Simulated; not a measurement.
Runs of the program on MoRh. It takes space group P-6m2 (No. 187, hexagonal). The conventional cell has a = 2.795 Å, b = 2.795 Å, c = 4.437 Å, α = 90.00°, β = 90.00°, γ = 120.00°. Rh (site symmetry -6m2) has 6 Mo at 2.74 Å and 6 Rh at 2.80 Å as nearest neighbours. Around Mo (site symmetry -6m2) lie 6 Rh at 2.74 Å and 6 Mo at 2.80 Å. The cell comes from a database or a generator and needn't be the stable form of this composition.

```tsv
task	level	potentials or basis	spin	k mesh	cutoff (eV)	basis error allowed	pressure (GPa)	V0 of scaled cells (Å³/atom)	B0 (GPa)
band structure	PBEsol	all-electron LAPW, relativistic spinors	SOC, no magnetisation	8 × 8 × 4	257	0.001 eV/atom	-12.3	-	-
single point	PBEsol	all-electron LAPW, scalar-relativistic	off	11 × 11 × 6	256	0.001 eV/atom	-12.6	-	-
band structure	r2SCAN	all-electron LAPW, scalar-relativistic	off	11 × 11 × 6	256	0.001 eV/atom	-8.4	-	-
band structure	PBEsol	all-electron PAW datasets made for the crystal	off	11 × 11 × 6	300	-	-12.6	-	-
equation of state	PBEsol	all-electron LAPW, scalar-relativistic	off	11 × 11 × 6	-	0.0005 eV/atom	-	(b)	291
band structure	PBEsol	all-electron LAPW, non-relativistic	off	11 × 11 × 6	257	0.001 eV/atom	-6.3	-	-
equation of state	r2SCAN	all-electron LAPW, scalar-relativistic	off	11 × 11 × 6	-	0.001 eV/atom	-	(a)	281
band structure	PBEsol	all-electron LAPW, scalar-relativistic	off	8 × 8 × 4	256	0.001 eV/atom	(c)	-	-
```

Alike in all rows: cell as given; smearing fermi-dirac 0.05 eV.

Problem. Fill in the values left out.

Solution. (a) 14.54; (b) 14.30; (c) -12.4.

Caveats: the k mesh is thin for a metal, which can move the energy by tens of meV per atom (some runs); the cell was scaled at fixed shape and fractional positions, which overstates the stiffness of a crystal with free parameters, most of all of layers and chains (some runs); relativity is left out, which matters for the heavier elements (some runs).

Not every run made on this cell is shown here.

Wall time of the runs with 2 atoms in the input: PBEsol single point, 38 s; r2SCAN band structure, 49 s; PBEsol band structure (3 runs), 45 s to 1.8 min each; PBEsol band structure with spin-orbit coupling, 4 min; PBEsol equation of state, 4.7 min; r2SCAN equation of state, 9.8 min. They ran on one thread of Arm Neoverse V2 or Intel Xeon at 2.5 GHz (Skylake/Cascade Lake). The times give a sense of scale, and aren't a controlled comparison. The hosts were shared, and the program was a development build.
